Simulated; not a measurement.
# CHGaS+ (doublet): one geometry, many settings, part 2 of 2

Gaussian basis; the settings change from run to run. The steps go on from the part before.

### Step 6. BCCD on ROHF/6-31G

Contents of in.yaml:

```yaml
crystal:
  periodic: [false, false, false]
  atoms:
    - {symbol: Ga, position_ang: [-0.000001, -0.315610, 2.430018]}
    - {symbol: C, position_ang: [-0.000043, -0.107891, 0.446447]}
    - {symbol: S, position_ang: [0.000000, -0.424142, -1.207132]}
    - {symbol: H, position_ang: [0.000043, 0.847643, -1.669333]}
basis:
  gaussian: {orbitals: 6-31G, fitting: {mean_field: def2-universal-jkfit}}
total_charge: 1
magnetization: {spin_polarized: false, initial_magnetization: 1}
correlation: {method: bccd, electrons: outside_noble_gas}
```

Run with:

```bash
$ dft run in.yaml --threads 1 --pin off --events-out ev --progress --plain --max-ram 2393MiB
```

The program printed:

```text
Functional definition: HF
  name "HF"
  cite "Fock, Z. Phys. 61, 126 (1930) doi:10.1007/BF01340294"
  parent pbe
  exchange = exact_x
  correlation = 0
487 factors; integrals over basis functions are off by at most 7.2e-2 eV
mean field evaluation 1: about -64174.6162 eV, gradient 1.9e1 eV
mean field evaluation 2: about -64175.8725 eV, gradient 1.5e1 eV
mean field evaluation 4: about -64177.0616 eV, gradient 2.5e0 eV
mean field evaluation 8: about -64177.1628 eV, gradient 8.4e-2 eV
mean field evaluation 16: about -64177.1510 eV, gradient 5.4e-1 eV
mean field evaluation 32: about -64175.9175 eV, gradient 8.1e-1 eV
mean field evaluation 64: about -64171.9679 eV, gradient 2.8e0 eV
mean field evaluation 96: about -64176.1434 eV, gradient 2.6e0 eV
mean field evaluation 128: about -64175.9025 eV, gradient 1.0e0 eV
mean field evaluation 160: about -64175.9512 eV, gradient 1.5e-1 eV
mean field evaluation 192: about -64173.9653 eV, gradient 8.7e-3 eV
mean field evaluation 224: about -64167.3608 eV, gradient 3.7e1 eV
mean field -64177.16294956 eV, -2358.4672375528 hartree, gradient 2.7e-6 eV, S^2 0.750000; 8 other end points of the search recorded, 0 dependent functions left out
mean field evaluation 256: about -64177.3458 eV, gradient 5.2e-2 eV
mean field evaluation 288: about -64177.2926 eV, gradient 7.7e-1 eV
mean field evaluation 320: about -64177.2575 eV, gradient 8.2e-1 eV
determinant -64177.16294956 eV, -2358.4672375528 hartree, with singles and doubles -64182.26864182 eV, -2358.6548682828 hartree
determinant -64175.95155897 eV, -2358.4227197699 hartree, with singles and doubles -64180.78949162 eV, -2358.6005105153 hartree
determinant -64173.96529115 eV, -2358.3497257738 hartree, with singles and doubles -64178.74441323 eV, -2358.5253552708 hartree
20 core orbitals not correlated: weight in the atoms' cores, before any rotation towards them, 0.871 or more for the frozen orbitals, at most 0.116 for the correlated occupied ones
reference -64177.16294956 eV, -2358.4672375528 hartree; 7, 6 occupied and 26, 27 virtual orbitals, 487 factors
second order -4.07070279 eV of doubles, -0.03698683 eV of singles
cycle   1  -5.07306819 eV  change   -2.8e-2 eV  update   3.9e-2
cycle   2  -5.07048308 eV  change    2.6e-3 eV  update   1.2e-2
cycle   3  -5.07907656 eV  change   -8.6e-3 eV  update   6.1e-3
cycle   4  -5.07629949 eV  change    2.8e-3 eV  update   3.8e-3
cycle   5  -5.07949925 eV  change   -3.2e-3 eV  update   2.6e-3
cycle   6  -5.07883852 eV  change    6.6e-4 eV  update   1.4e-3
cycle   7  -5.07858827 eV  change    2.5e-4 eV  update   8.6e-4
cycle   8  -5.07864614 eV  change   -5.8e-5 eV  update   5.8e-4
cycle   9  -5.07859084 eV  change    5.5e-5 eV  update   3.4e-4
cycle  10  -5.07851097 eV  change    8.0e-5 eV  update   1.6e-4
cycle  11  -5.07848839 eV  change    2.3e-5 eV  update   7.1e-5
cycle  12  -5.07846846 eV  change    2.0e-5 eV  update   3.7e-5
cycle  13  -5.07848942 eV  change   -2.1e-5 eV  update   2.1e-5
cycle  14  -5.07849411 eV  change   -4.7e-6 eV  update   1.1e-5
cycle  15  -5.07850475 eV  change   -1.1e-5 eV  update   5.0e-6
Total energy: -64182.24145431 eV, -2358.6538691602 hartree
```

It took 24 s on 1 thread of Arm Neoverse N1, shared host.

From the report: correlation -5.0785 eV; largest double amplitude 0.11.

### Step 7. BCCD(T) on UHF/def2-SVP

Contents of in.yaml:

```yaml
crystal:
  periodic: [false, false, false]
  atoms:
    - {symbol: Ga, position_ang: [-0.000001, -0.315610, 2.430018]}
    - {symbol: C, position_ang: [-0.000043, -0.107891, 0.446447]}
    - {symbol: S, position_ang: [0.000000, -0.424142, -1.207132]}
    - {symbol: H, position_ang: [0.000043, 0.847643, -1.669333]}
basis:
  gaussian: {orbitals: def2-SVP}
total_charge: 1
magnetization: {spin_polarized: true, initial_magnetization: 1}
hamiltonian: {pseudopotentials: {relativity: scalar}}
correlation: {method: bccd_t, electrons: outside_noble_gas}
output: {forces: true}
```

The command is unchanged.

The program printed:

```text
Functional definition: HF
  name "HF"
  cite "Fock, Z. Phys. 61, 126 (1930) doi:10.1007/BF01340294"
  parent pbe
  exchange = exact_x
  correlation = 0
676 factors; integrals over basis functions are off by at most 1.2e-3 eV
mean field evaluation 1: about -64610.3261 eV, gradient 1.7e1 eV
mean field evaluation 2: about -64610.3648 eV, gradient 1.7e1 eV
mean field evaluation 4: about -64613.1271 eV, gradient 3.2e0 eV
mean field evaluation 8: about -64613.6109 eV, gradient 6.6e-1 eV
mean field evaluation 16: about -64613.6986 eV, gradient 3.5e-1 eV
mean field evaluation 32: about -64613.6052 eV, gradient 4.6e-1 eV
mean field evaluation 64: about -64613.6685 eV, gradient 4.2e-1 eV
mean field evaluation 96: about -64612.6252 eV, gradient 3.7e-1 eV
mean field evaluation 128: about -64613.7031 eV, gradient 1.1e-1 eV
mean field evaluation 160: about -64612.6375 eV, gradient 3.8e-2 eV
mean field evaluation 192: about -64612.2522 eV, gradient 2.9e-3 eV
mean field evaluation 224: about -64612.4320 eV, gradient 9.0e-4 eV
mean field evaluation 256: about -64612.3539 eV, gradient 1.6e-1 eV
mean field evaluation 288: about -64612.4320 eV, gradient 5.7e-4 eV
mean field evaluation 320: about -64609.5872 eV, gradient 1.8e1 eV
mean field evaluation 352: about -64612.4316 eV, gradient 4.1e-2 eV
mean field evaluation 384: about -64612.6064 eV, gradient 2.2e-1 eV
mean field evaluation 416: about -64612.2889 eV, gradient 1.2e-2 eV
mean field evaluation 448: about -64612.2522 eV, gradient 3.2e-3 eV
mean field evaluation 480: about -64608.5806 eV, gradient 2.4e0 eV
mean field evaluation 512: about -64610.9530 eV, gradient 2.1e-4 eV
mean field evaluation 544: about -64610.9530 eV, gradient 3.6e-3 eV
mean field evaluation 576: about -64608.2794 eV, gradient 6.6e-1 eV
mean field -64613.70323628 eV, -2374.5097971922 hartree, gradient 2.9e-6 eV, S^2 1.053634; 16 other end points of the search recorded, 0 dependent functions left out
determinant -64613.70323628 eV, -2374.5097971922 hartree, with singles and doubles -64621.86517046 eV, -2374.8097427410 hartree
determinant -64612.63772507 eV, -2374.4706403776 hartree, with singles and doubles -64620.34701751 eV, -2374.7539516492 hartree
determinant -64612.43204200 eV, -2374.4630816640 hartree, with singles and doubles -64620.37566789 eV, -2374.7550045311 hartree
determinant -64612.28896170 eV, -2374.4578235602 hartree, with singles and doubles -64620.41468702 eV, -2374.7564384577 hartree
determinant -64612.25217606 eV, -2374.4564717127 hartree, with singles and doubles -64620.09659156 eV, -2374.7447486651 hartree
determinant -64612.01578209 eV, -2374.4477843946 hartree, with singles and doubles -64620.40229687 eV, -2374.7559831281 hartree
determinant -64610.95303312 eV, -2374.4087290903 hartree, with singles and doubles -64618.33680488 eV, -2374.6800776973 hartree
20 core orbitals not correlated: weight in the atoms' cores, before any rotation towards them, 0.966 or more for the frozen orbitals, at most 0.028 for the correlated occupied ones
reference -64613.70323628 eV, -2374.5097971922 hartree; 7, 6 occupied and 42, 43 virtual orbitals, 676 factors
second order -6.85153042 eV of doubles, -0.00000000 eV of singles
cycle   1  -8.13515130 eV  change    2.7e-2 eV  update   2.6e-2
cycle   2  -8.15400903 eV  change   -1.9e-2 eV  update   1.2e-2
cycle   3  -8.13946551 eV  change    1.5e-2 eV  update   9.6e-3
cycle   4  -8.14035327 eV  change   -8.9e-4 eV  update   6.4e-3
cycle   5  -8.14006984 eV  change    2.8e-4 eV  update   3.2e-3
cycle   6  -8.13990602 eV  change    1.6e-4 eV  update   1.2e-3
cycle   7  -8.14031009 eV  change   -4.0e-4 eV  update   5.9e-4
cycle   8  -8.14035760 eV  change   -4.8e-5 eV  update   3.1e-4
cycle   9  -8.14014477 eV  change    2.1e-4 eV  update   1.7e-4
cycle  10  -8.14015163 eV  change   -6.9e-6 eV  update   1.0e-4
cycle  11  -8.14019260 eV  change   -4.1e-5 eV  update   7.0e-5
cycle  12  -8.14018465 eV  change    7.9e-6 eV  update   4.4e-5
cycle  13  -8.14019635 eV  change   -1.2e-5 eV  update   2.5e-5
cycle  14  -8.14018285 eV  change    1.4e-5 eV  update   1.3e-5
cycle  15  -8.14018270 eV  change    1.4e-7 eV  update   6.8e-6
cycle  16  -8.14018233 eV  change    3.8e-7 eV  update   3.6e-6
cycle  17  -8.14018207 eV  change    2.6e-7 eV  update   2.4e-6
cycle  18  -8.14018269 eV  change   -6.2e-7 eV  update   1.5e-6
cycle  19  -8.14018288 eV  change   -1.9e-7 eV  update   8.6e-7
cycle  20  -8.14018340 eV  change   -5.2e-7 eV  update   4.4e-7
cycle  21  -8.14018354 eV  change   -1.4e-7 eV  update   1.8e-7
cycle  22  -8.14018367 eV  change   -1.3e-7 eV  update   9.6e-8
perturbative correction -0.40239205 eV, -0.0147876350 hartree
the calculation of the forces begins
Total energy: -64622.24581200 eV, -2374.8237310595 hartree
Relativity: scalar
Atom 0 at    -0.000001    -0.315610     2.430018 Å, force     0.000072    -0.347106     2.963858 eV/Å
Atom 1 at    -0.000043    -0.107891     0.446447 Å, force    -0.000033     0.075237    -4.859810 eV/Å
Atom 2 at     0.000000    -0.424142    -1.207132 Å, force    -0.000052    -0.102540     1.971336 eV/Å
Atom 3 at     0.000043     0.847643    -1.669333 Å, force     0.000012     0.374409    -0.075383 eV/Å
Dipole moment:     0.000002     0.208280    -0.842659 e Å
```

Wall time 68 s (1 thread of Arm Neoverse N1, shared host); peak memory 0.35 GiB.

From the report: ⟨S²⟩ of the determinant 1.054 (pure doublet: 0.75); correlation -8.5426 eV; largest double amplitude 0.10.

### Step 8. NEVPT2(3,2)/STO-3G

Contents of in.yaml:

```yaml
crystal:
  periodic: [false, false, false]
  atoms:
    - {symbol: Ga, position_ang: [-0.000001, -0.315610, 2.430018]}
    - {symbol: C, position_ang: [-0.000043, -0.107891, 0.446447]}
    - {symbol: S, position_ang: [0.000000, -0.424142, -1.207132]}
    - {symbol: H, position_ang: [0.000043, 0.847643, -1.669333]}
basis:
  gaussian: {orbitals: STO-3G}
total_charge: 1
magnetization: {spin_polarized: false, initial_magnetization: 1}
correlation: {method: sc_nevpt2, electrons: outside_noble_gas, active_space: {window: {electrons: 3, orbitals: 2}}}
```

The command is unchanged.

The program printed:

```text
Functional definition: HF
  name "HF"
  cite "Fock, Z. Phys. 61, 126 (1930) doi:10.1007/BF01340294"
  parent pbe
  exchange = exact_x
  correlation = 0
349 factors; integrals over basis functions are off by at most 4.3e-5 eV
mean field evaluation 1: about -63444.0268 eV, gradient 3.5e1 eV
mean field evaluation 2: about -63444.0681 eV, gradient 3.5e1 eV
mean field evaluation 4: about -63448.4381 eV, gradient 1.2e1 eV
mean field evaluation 8: about -63448.1944 eV, gradient 1.8e1 eV
mean field evaluation 16: about -63451.9516 eV, gradient 1.3e-2 eV
mean field evaluation 32: about -63451.8526 eV, gradient 5.8e-1 eV
mean field evaluation 64: about -63448.0730 eV, gradient 5.5e-1 eV
mean field evaluation 96: about -63439.0182 eV, gradient 1.9e1 eV
mean field evaluation 128: about -63444.6095 eV, gradient 2.8e1 eV
mean field -63451.95176300 eV, -2331.8162180125 hartree, gradient 6.3e-6 eV, S^2 0.750000; 13 other end points of the search recorded, 0 dependent functions left out
reference -63451.95176300 eV, -2331.8162180125 hartree; 27, 26 occupied and 6, 7 virtual orbitals, 349 factors
state -63451.95176300 eV, -2331.8162180125 hartree
state -63451.95176300 eV, -2331.8162180125 hartree; corrected -63456.03150756 eV, -2331.9661458600 hartree
state -63449.23433017 eV, -2331.7163541982 hartree
state -63449.23433017 eV, -2331.7163541982 hartree; corrected -63452.03898590 eV, -2331.8194233951 hartree
state -63451.95176300 eV, -2331.8162180125 hartree; corrected -63456.03150756 eV, -2331.9661458600 hartree
WARN: 1 active orbitals are nearly empty or full. The corrections depend on them more than the energy does, and are more stable in an active space without them
Total energy: -63456.03150756 eV, -2331.9661458600 hartree
```

Run time: 8 s. Hardware: 1 thread of Arm Neoverse N1, shared host.

From the report: 2 determinants; active occupations 2.00, 1.00. The report marks this result as in doubt.

### Step 9. CASCI(3,2)/STO-3G

Edit in.yaml of step 8 so:

```diff
@@ -11,2 +11,4 @@
 magnetization: {spin_polarized: false, initial_magnetization: 1}
-correlation: {method: sc_nevpt2, electrons: outside_noble_gas, active_space: {window: {electrons: 3, orbitals: 2}}}
+correlation: {active_space: {window: {electrons: 3, orbitals: 2}, fixed_orbitals: true}}
+scf: {lower_state_search: off}
+output: {forces: true}
```

The command is unchanged.

The program printed:

```text
Functional definition: HF
  name "HF"
  cite "Fock, Z. Phys. 61, 126 (1930) doi:10.1007/BF01340294"
  parent pbe
  exchange = exact_x
  correlation = 0
these checks for a lower state are left out or cut short: starts, cluster_reference, orbital_swaps, neighbouring_geometries, increment
349 factors; integrals over basis functions are off by at most 4.3e-5 eV
mean field evaluation 1: about -63444.0268 eV, gradient 3.5e1 eV
mean field evaluation 2: about -63444.0681 eV, gradient 3.5e1 eV
mean field evaluation 4: about -63448.4381 eV, gradient 1.2e1 eV
mean field evaluation 8: about -63448.1944 eV, gradient 1.8e1 eV
mean field evaluation 16: about -63451.9516 eV, gradient 1.3e-2 eV
mean field -63451.95176300 eV, -2331.8162180125 hartree, gradient 1.3e-8 eV, S^2 0.750000; 0 other end points of the search recorded, 0 dependent functions left out
reference -63451.95176300 eV, -2331.8162180125 hartree; 27, 26 occupied and 6, 7 virtual orbitals, 349 factors
state -63451.95176300 eV, -2331.8162180125 hartree
the calculation of the forces begins
Total energy: -63451.95176300 eV, -2331.8162180125 hartree
Atom 0 at    -0.000001    -0.315610     2.430018 Å, force    -0.000138     0.441567    -4.219679 eV/Å
Atom 1 at    -0.000043    -0.107891     0.446447 Å, force     0.000256    -0.855754     1.777977 eV/Å
Atom 2 at     0.000000    -0.424142    -1.207132 Å, force    -0.000094     0.427650     2.368674 eV/Å
Atom 3 at     0.000043     0.847643    -1.669333 Å, force    -0.000024    -0.013463     0.073028 eV/Å
Dipole moment:    -0.000007     0.188216    -0.462341 e Å
Checks for a lower state left out: starts, cluster_reference, orbital_swaps, neighbouring_geometries, increment
```

It took 1.4 s on 1 thread of Arm Neoverse N1, shared host.

From the report: 2 determinants; active occupations 2.00, 1.00. With so small a space the active step adds no correlation: the energy is the mean field's.

### Step 10. NEVPT2(7,6)/6-31G

Edit in.yaml of step 9 so:

```diff
@@ -8,6 +8,6 @@
 basis:
-  gaussian: {orbitals: STO-3G}
+  gaussian: {orbitals: 6-31G}
 total_charge: 1
 magnetization: {spin_polarized: false, initial_magnetization: 1}
-correlation: {active_space: {window: {electrons: 3, orbitals: 2}, fixed_orbitals: true}}
+correlation: {method: sc_nevpt2, electrons: outside_noble_gas, active_space: {window: {electrons: 7, orbitals: 6}}}
 scf: {lower_state_search: off}
```

The command is unchanged.

The program printed:

```text
Functional definition: HF
  name "HF"
  cite "Fock, Z. Phys. 61, 126 (1930) doi:10.1007/BF01340294"
  parent pbe
  exchange = exact_x
  correlation = 0
these checks for a lower state are left out or cut short: stability, starts, cluster_reference, orbital_swaps, neighbouring_geometries, increment
551 factors; integrals over basis functions are off by at most 3.0e-4 eV
mean field evaluation 1: about -64174.5785 eV, gradient 1.9e1 eV
mean field evaluation 2: about -64174.6468 eV, gradient 1.9e1 eV
mean field evaluation 4: about -64176.8332 eV, gradient 3.2e0 eV
mean field evaluation 8: about -64177.1416 eV, gradient 1.1e0 eV
mean field evaluation 16: about -64177.1676 eV, gradient 4.0e-6 eV
mean field -64177.16760062 eV, -2358.4674084761 hartree, gradient 4.0e-6 eV, S^2 0.750000; 0 other end points of the search recorded, 0 dependent functions left out
reference -64177.16760062 eV, -2358.4674084761 hartree; 27, 26 occupied and 26, 27 virtual orbitals, 551 factors
state -64178.31915274 eV, -2358.5097272362 hartree
state -64178.31915274 eV, -2358.5097272362 hartree; corrected -64181.61532112 eV, -2358.6308591898 hartree
the calculation of the forces begins
Total energy: -64181.61532112 eV, -2358.6308591898 hartree
Atom 0 at    -0.000001    -0.315610     2.430018 Å, force     0.000057    -0.362483     3.127112 eV/Å
Atom 1 at    -0.000043    -0.107891     0.446447 Å, force    -0.000068     0.473432    -2.367772 eV/Å
Atom 2 at     0.000000    -0.424142    -1.207132 Å, force    -0.000012    -0.931413    -0.361986 eV/Å
Atom 3 at     0.000043     0.847643    -1.669333 Å, force     0.000024     0.820464    -0.397353 eV/Å
Dipole moment:    -0.000047     0.282326    -0.797263 e Å
Checks for a lower state left out: stability, starts, cluster_reference, orbital_swaps, neighbouring_geometries, increment
```

It took 6 s on 1 thread of Arm Neoverse N1, shared host.

From the report: 300 determinants; active occupations 1.99, 1.94, 1.91, 1.00, 0.10, 0.06.

### Step 11. The runs in one table

Where basis and cores are those of an earlier RCCSDT(Q)/cc-pVDZ run (-64196.4293 eV), and the state is the same kind, the miss against it is given. † marks a result that the program doubts.

```tsv
level	correlated	functions	energy (eV)	from RCCSDT(Q) (meV)	time
HF/STO-3G		33	-63451.9518		2.6 s
MP2 on ROHF/cc-pVDZ (beside a point charge)	outside noble gas	64	-64197.9388		13 s
HF/cc-pVDZ		64	-64187.5208	8908.5	5.5 s
CCSDT(Q)/B on ROHF/STO-3G (beside a point charge)	valence	33	-63455.5249		62 s
BCCD on ROHF/6-31G	outside noble gas	53	-64182.2415		24 s
BCCD(T) on UHF/def2-SVP (relativity set)	outside noble gas	69	-64622.2458		68 s
NEVPT2(3,2)/STO-3G †	outside noble gas	33	-63456.0315		8 s
CASCI(3,2)/STO-3G		33	-63451.9518		1.4 s
NEVPT2(7,6)/6-31G	outside noble gas	53	-64181.6153		6 s
```

### Step 12. Outcome

What follows sums up all 2 parts.

```
quantity                                           value
    runs                                               9
quickest                        CASCI(3,2)/STO-3G, 1.4 s
 slowest  BCCD(T) on UHF/def2-SVP (relativity set), 68 s
```

In words: Total energies in different bases, with other cores or another treatment of relativity can't be set against each other. BCCD(T) on UHF/def2-SVP (relativity set) took 47 times as long as CASCI(3,2)/STO-3G; the jobs differ in more than the method. Hartree-Fock, CASSCF and CASCI lack dynamic correlation by design.
